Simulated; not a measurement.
Crystal: CrClO.

```xyz
6
Lattice="3.1901 0.0000 0.0000 0.0000 3.8666 0.0000 0.0000 0.0000 7.9525" Properties=species:S:1:pos:R:3 pbc="T T T"
Cr    1.5950    1.9333    7.1092
Cr    0.0000    0.0000    0.8433
Cl    1.5950    0.0000    2.5335
Cl    0.0000    1.9333    5.4190
O     0.0000    1.9333    0.4150
O     1.5950    0.0000    7.5375
```

The cell is a database's computed one.

| Item | Value |
| --- | --- |
| Program | unnamed code |
| Task | single point |
| Functional | PBE |
| Potentials or basis | built-in PAW |
| Cutoff | 420 eV (not typed: the program's choice for these potentials) |
| k mesh | 8 × 7 × 4 |
| Occupations | fermi-dirac, width 0.05 eV |
| Spin | collinear spin, ferromagnetic start |
| Starting moments | [3.0, 3.0, 0.0, 0.0, 0.0, 0.0] μB |

On this cell: pressure 1.9 GPa; largest force 0.107 eV/Å; net moment 6.00 μB per cell; site moments Cr +2.40; Cl +0.01; O +0.01 μB; band gap on the k mesh 0.75 eV, indirect (least direct gap 0.85 eV).

The same run follows on a disturbed copy (atoms moved at random, drawn with an rms of 0.05 Å):

```
Cr Cl O
1.0
     3.19008    0.00000    0.00000
     0.00000    3.86656    0.00000
     0.00000    0.00000    7.95246
Cr Cl O
2 2 2
Direct
  0.50006 0.48558 0.89512
  0.99172 0.00686 0.11153
  0.50559 0.00445 0.32489
  0.02008 0.50303 0.68154
  0.98433 0.50460 0.05675
  0.50498 0.00380 0.94517
```

Problem. What changes?

Solution. The energy moves by +14.7 meV/atom; pressure 0.9 GPa; largest force 1.104 eV/Å; net moment 6.00 μB per cell; site moments Cr +2.33, +2.41; Cl +0.01; O +0.01, +0.00 μB; band gap on the k mesh 0.74 eV, indirect (least direct gap 0.87 eV).

Forces on the atoms (eV/Å):
```
Cr   0.132  1.091 -0.113
Cr   0.249 -0.309 -0.322
Cl  -0.215  0.021 -0.088
Cl  -0.387 -0.111  0.017
O    0.485 -0.146 -0.111
O   -0.263 -0.545  0.617
```

Stress tensor (GPa, compression positive):
```
 0.91 -0.04  1.38
-0.04  1.75 -1.09
 1.38 -1.09 -0.07
```


A k mesh can miss the band edges.

Time and hardware: of two timed runs behind this (PBE single point; inputs of 6 atoms), the shorter took 13 s of wall time and the longer 69 s, on 2 threads of AMD EPYC 7B13 (Zen 3). Launch command: `dft run input.yaml --threads 2 --pin off --max-ram 5120MiB --backend cpu --events-out ev --progress --plain --runs-dir out`. The hosts were shared, so the times are rough. The program was a development build.
